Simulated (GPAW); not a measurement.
# CrN (P1) in GPAW: single point with PBE

Aim: the single point of CrN with PBE.

All numbers are computed with GPAW 26.7.0; they aren't measurements. Logs are shortened: lines on timing, memory, paths and dates and some standing lists are left out, and cuts for length are marked. The log counts tension as positive stress, the text compression.

## 1. The cell of the first run

The typed cell holds 2 atoms: a = 2.672 Å, b = 2.672 Å, c = 2.579 Å, α = 90.00°, β = 90.00°, γ = 120.00°.

The cell comes from a database or a generator and needn't be the stable form of this composition.

## 2. Single point, PBE, collinear spin, ferromagnetic start (atoms moved at random, drawn with an rms of 0.05 Å)

The input, run.py:

```python
from ase.dft.bandgap import bandgap
from ase.io import read, write
from ase.units import GPa
from gpaw import GPAW, PW

atoms = read('CrN.xyz')
atoms.set_initial_magnetic_moments([3.0, 0.0])

calc = GPAW(mode=PW(800),
            xc='PBE',
            kpts={'size': (11, 11, 10), 'gamma': True},
            occupations={'name': 'fermi-dirac', 'width': 0.05},
            nbands=15,
            convergence={'density': 1e-05, 'energy': 1e-05},
            maxiter=150,
            txt='gpaw.txt')
atoms.calc = calc
energy = atoms.get_potential_energy()
forces = atoms.get_forces()
stress = atoms.get_stress()
calc.write('gs.gpw')
write('result.traj', atoms)
print(f'Energy: {energy:.6f} eV')
print('Forces (eV/A):')
print(forces.round(4))
print('Stress (GPa):', (stress / GPa).round(3))
print('Moments:', calc.get_magnetic_moments().round(3))
print('Fermi level:', round(calc.get_fermi_level(), 4), 'eV')
print(f'Gap: {bandgap(calc)[0]:.4f} eV, direct: {bandgap(calc, direct=True)[0]:.4f} eV')
```

The input, CrN.xyz:

```xyz
2
Lattice="2.6717856673 0.0000000000 0.0000000000 -1.3358928337 2.3138342614 0.0000000000 0.0000000000 0.0000000000 2.5789430800" Properties=species:S:1:pos:R:3 pbc="T T T"
Cr     1.3461952392      0.7742737312      1.2910214848
N     -0.0321001689      1.5889400671      0.0345604162
```

Potentials or basis: GPAW PAW data sets (gpaw-data 1.2.1), pw.

On the command line:

```sh
OMP_NUM_THREADS=1 python run.py
```

gpaw.txt:

```text
__  _  _
 | _ |_)|_||  |
 |__||  | ||/\| - 26.7.0

Input parameters:
  mode=PW(ecut=800.0),
  convergence={'density': 1e-05, 'energy': 1e-05},
  kpts=MonkhorstPack(size=(11, 11, 10), gamma=True),
  maxiter=150,
  nbands=15,
  occupations=Occupations(name='fermi-dirac', width=0.05),
  xc=XC(name='PBE')

Diagonalizing LCAO Hamiltonian
Converting LCAO to pw mode

          Cr
        N

Atoms  # Å, Bohr magnetons
|   | symbol |         x |        y |        z |    initial magnetic moments |
|---|--------|-----------|----------|----------|-----------------------------|
| 0 |     Cr |  1.346195 | 0.774274 | 1.291021 | ( 0.0000,  0.0000,  3.0000) |
| 1 |      N | -0.032100 | 1.588940 | 0.034560 | ( 0.0000,  0.0000,  0.0000) |

Unit cell  # Å
| periodic |         x |        y |        z |  lengths |     angles |
|----------|-----------|----------|----------|----------|------------|
|      yes |  2.671786 | 0.000000 | 0.000000 | 2.671786 |  90.000000 |
|      yes | -1.335893 | 2.313834 | 0.000000 | 2.671786 |  90.000000 |
|      yes |  0.000000 | 0.000000 | 2.578943 | 2.578943 | 120.000000 |

Number of symmetries: 1
Symmetry operations  # r_c * U_cc + t_c -> r_c
|   | kind |            matrix            |
|---|------|------------------------------|
| 0 |  E   |  1, 0, 0,  0, 1, 0,  0, 0, 1 |

BZ-sampling:
  Number of BZ points: 1210
  Number of IBZ points: 606

  Monkhorst-Pack size: [11, 11, 10]
  Monkhorst-Pack shift: [0.0, 0.0, 0.05]

K-points  # in reciprocal-cell coordinates
|     |                                coordinates |     weight |
|-----|--------------------------------------------|------------|
|   0 | (  0.00000000,   0.00000000,   0.00000000) | 0.00082645 |
|   1 | (  0.00000000,   0.00000000,   0.10000000) | 0.00165289 |
|   2 | (  0.00000000,   0.00000000,   0.20000000) | 0.00165289 |
|   3 | (  0.00000000,   0.00000000,   0.30000000) | 0.00165289 |
|   4 | (  0.00000000,   0.00000000,   0.40000000) | 0.00165289 |
|   5 | (  0.00000000,   0.00000000,   0.50000000) | 0.00082645 |
|   6 | (  0.00000000,   0.09090909,  -0.40000000) | 0.00165289 |
|   7 | (  0.00000000,   0.09090909,  -0.30000000) | 0.00165289 |
|   8 | (  0.00000000,   0.09090909,  -0.20000000) | 0.00165289 |
|   9 | (  0.00000000,   0.09090909,  -0.10000000) | 0.00165289 |
| ... |                                            |            |
| 605 | (  0.45454545,   0.45454545,   0.50000000) | 0.00165289 |

Plane wave coefficients: 832
Cutoff: 800.0 eV

Spin-components: 2 (collinear spins)
Bands:           15
Projectors:      11
Spin-degeneracy: 1
Datatype:        complex128

Parallelization:
  kpt:    1
  domain: 1
  band:   1

Density:
  Valence electrons: 11.0
  Components: 2
  Grid points: [18 18 18]
  Charge: 0.0  # |e|

Potential:
  Grid points: [18 18 18]

species:
  Cr:
    name:    Chromium
    Z:       24.0
    valence: 6
    core:    18
    charge:  0.0  # [|e|]
    compensation charges:
      type: gauss
      rc: 0.35  # [Å]
      lmax: 2
    cutoffs:
      filter: 2.14  # [Å]
      core: 3.04  # [Å]
    projectors
    | kind |    occ | energy [eV] | rcut [Å] |
    |------|--------|-------------|----------|
    |   4s |  1.000 |      -4.007 |    1.164 |
    |   4p |  0.000 |      -0.989 |    1.217 |
    |   3d |  5.000 |      -2.913 |    1.111 |
    |    s |        |      23.205 |    1.164 |
    |    p |        |      26.223 |    1.217 |
    |    d |        |      24.299 |    1.111 |

    Using partial waves for Cr as LCAO basis

  N:
    name:    Nitrogen
    Z:       7.0
    valence: 5
    core:    2
    charge:  0.0  # [|e|]
    compensation charges:
      type: gauss
      rc: 0.18  # [Å]
      lmax: 2
    cutoffs:
      filter: 1.11  # [Å]
      core: 0.96  # [Å]
    projectors
    | kind |    occ | energy [eV] | rcut [Å] |
    |------|--------|-------------|----------|
    |   2s |  2.000 |     -18.583 |    0.603 |
    |   2p |  3.000 |      -7.089 |    0.529 |
    |    s |        |       8.629 |    0.603 |
    |    p |        |      20.123 |    0.529 |
    |    d |        |       0.000 |    0.577 |

    Using partial waves for N as LCAO basis

Reference energy: -30064.098954  # eV

eigensolver:
  PPCG
  Converge bands: occupied
  niter=2

density mixing:
  MSR1-Mixer
  Pratt-step length: 0.05
  Maximum mixing coefficient: 0.75
  Old densities: 10
  SVD Regularization: 0.005
  Good broyden scale: 1.0
  Trust region scale: 1.0
  Backstep threshold: 4.0
  History deletion threshold: 6.0
  Fourier metric: weight=20.0, sigma=0.015

occupation numbers:
  Fermi-Dirac:
    width: 0.0500  # eV

poisson solver:
  ecut: 6400.0  # eV

xc functional:
  name: PBE with 2 nearest neighbor stencil

convergence criteria:
- Maximum integral of absolute [dens]ity change: 1e-05 electrons / valence electron
- Maximum [total energy] change in last 3 cyles: 1e-05 eV / valence electron
- Maximum integral of absolute [eigenst]ate change: 4e-08 eV^2 / valence electron
maximum number of iterations: 150

SCF iterations
|iter     | |      energy | eigst |  dens |  magmom |
|---------|-|-------------|-------|-------|---------|
|iter:   1| |  -18.897834 | +0.09 |       |  +2.9877|
|iter:   2| |  -18.602556 | -1.81 | -0.49 |  +2.8884|
|iter:   3| |  -18.422937 | -1.48 | -0.55 |  +2.0259|
|iter:   4| |  -18.586568 | -2.43 | -0.88 |  +1.4208|
|iter:   5| |  -18.672333 | -2.53 | -1.07 |  +0.6829|
|iter:   6| |  -18.698454 | -2.97 | -1.54 |  +0.1751|
|iter:   7| |  -18.711710 | -2.92 | -1.62 |  +0.0774|
|iter:   8| |  -18.712656 | -4.25 | -2.18 |  +0.0918|
|iter:   9| |  -18.713407 | -4.37 | -2.43 |  +0.0775|
|iter:  10| |  -18.713749 | -4.52 | -2.82 |  +0.0457|
|iter:  11| |  -18.713853 | -4.73 | -3.16 |  +0.0125|
|iter:  12| |  -18.713861 | -5.25 | -3.37 |  -0.0082|
|iter:  13| |  -18.713865c| -6.44 | -3.78 |  -0.0045|
|iter:  14| |  -18.713865c| -6.64 | -4.06 |  -0.0004|
|iter:  15| |  -18.713865c| -7.78c| -4.92 |  -0.0001|
|iter:  16| |  -18.713865c| -8.37c| -5.34c|  +0.0000|

Converged in 16 steps
Energy contributions relative to reference atoms: (reference = -30064.098954)

Energy contributions:
  Kinetic:          -5.795107
  Coulomb:          -0.250528
  Zero:              0.407232
  External:          0.000000
  Xc:              -13.069669
  Entropy:          -0.011588
  Spinorbit:         0.000000
  ----------------------------
  Free energy:     -18.719659
  Extrapolated:    -18.713865

dipole moment: (1.482164, -0.753340, -5.991636)  # |e|*Ang

Total magnetic moment: (0.000000, 0.000000, 0.000004)

Local magnetic moments
|        x |        y |        z |
|----------|----------|----------|
| 0.000000 | 0.000000 | 0.000011 |  # Cr   0
| 0.000000 | 0.000000 | 0.000000 |  # N    1

Fermi level: 13.241
Eigenvalues  # (at kpt = [0.000, 0.000, 0.000])
| band index |      eig [eV] | occ [0-1] |      eig [eV] | occ [0-1] |
|------------|---------------|-----------|---------------|-----------|
|          0 |        -5.404 |     1.000 |        -5.404 |     1.000 |
|          1 |         8.624 |     1.000 |         8.624 |     1.000 |
|          2 |         8.776 |     1.000 |         8.776 |     1.000 |
|          3 |         9.209 |     1.000 |         9.209 |     1.000 |
|          4 |        10.830 |     1.000 |        10.830 |     1.000 |
|          5 |        13.462 |     0.012 |        13.462 |     0.012 |
|          6 |        13.595 |     0.001 |        13.595 |     0.001 |
|          7 |        15.410 |     0.000 |        15.410 |     0.000 |
|          8 |        15.793 |     0.000 |        15.793 |     0.000 |
|          9 |        19.400 |     0.000 |        19.400 |     0.000 |
|         10 |        22.013 |     0.000 |        22.013 |     0.000 |
|         11 |        22.219 |     0.000 |        22.219 |     0.000 |
|         12 |        22.264 |     0.000 |        22.264 |     0.000 |
|        ... |               |           |               |           |
|         14 |        30.245 |     0.000 |        30.245 |     0.000 |

No gap
No difference between direct/indirect transitions

Forces  # eV/Ang
|        x |        y |        z |
|----------|----------|----------|
| -0.60140 |  0.65137 |  0.49421 |  # Cr   0
|  0.60137 | -0.65120 | -0.49461 |  # N    1

Stress tensor  # eV/Ang^3
|         x |         y |         z |
|-----------|-----------|-----------|
| -0.039436 | -0.006800 |  0.004614 |
| -0.006800 | -0.055313 | -0.005327 |
|  0.004614 | -0.005327 | -0.078798 |

# Writing to gs.gpw (mode='')
```

Wall time 7.9 min (1 thread of Arm Neoverse V1, shared host); peak memory 0.51 GiB.

What came out:

```
Free energy            : -18.7197 eV
Pressure               : 9.3 GPa
Largest force          : 1.015 eV/Å
Band gap on the k mesh : none (metal or under the smearing width)
Net moment             : 0.00 μB per cell
```

Forces in eV/Å, atoms in the order of the input:
```
Cr  -0.601  0.651  0.494
N    0.601 -0.651 -0.495
```

Stress tensor (GPa, compression positive):
```
 6.32  1.09 -0.74
 1.09  8.86  0.85
-0.74  0.85 12.62
```

Caveat: the starting moments collapsed, and a magnetic state may lie lower.
